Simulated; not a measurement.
The system is VRu.

```
CELL_PARAMETERS angstrom
2.99000 0.00000 0.00000
0.00000 2.99000 0.00000
0.00000 0.00000 2.99000
ATOMIC_POSITIONS crystal
Ru 0.00000 0.00000 0.00000
V 0.50000 0.50000 0.50000
```

```yaml
Program: an electronic-structure code
Task: relaxation of cell and atoms
Functional: PBE
Potentials_or_basis: built-in PAW
Cutoff: "420 eV (not typed: the program's choice for these potentials)"
k_mesh: 7 × 7 × 7
Occupations: fermi-dirac, width 0.05 eV
Spin: collinear spin, ferromagnetic start
Starting_moments: "[1.0, 2.0] μB"
Hubbard_terms: Ru d U = 3 eV, V d U = 3 eV
```

At the start: volume 13.37 Å³/atom.

Task: How do energy, volume and symmetry change on relaxing?

Result: It ends after 8 steps and the volume is 14.83 Å³/atom (+10.9 %); space group Pm-3m (No. 221, to 0.05 Å); moment 1.17 μB per cell.

The path:
```csv
step,energy change (eV),largest force (eV/Å),volume (Å³)
1,0.0000,0.0000,26.73
2,-0.1601,0.0000,30.02
3,-0.1623,0.0000,29.72
4,-0.1624,0.0000,29.64
5,-0.1644,0.0000,29.64
6,-0.1644,0.0000,29.66
7,-0.1644,0.0000,29.66
8,-0.1644,0.0000,29.66
```

Final structure:
```yaml
crystal:
  lattice:
    - [3.09535, 0.00000, 0.00000]
    - [0.00000, 3.09535, 0.00000]
    - [0.00000, 0.00000, 3.09535]
  atoms:
    - { symbol: Ru, position: [0.00000, 0.00000, 0.00000] }
    - { symbol: V, position: [0.50000, 0.50000, 0.50000] }
```

Caveat: the magnetic or orbital state may not be the lowest; the plane-wave basis is chosen anew once the cell has moved, so the energies of steps on either side of that aren't comparable; the U is typed as a test and isn't derived for this compound; the starting moments weren't kept.

The PBE+U cell relaxation behind this (2 atoms in its input) needed 25 s of wall time on 2 threads of Arm Neoverse V1, with a peak memory of 0.47 GiB. Launch command: `dft run input.yaml --threads 2 --pin off --max-ram 5632MiB --backend cpu --events-out ev --progress --plain --runs-dir out`. The host was shared, and the program was a development build.
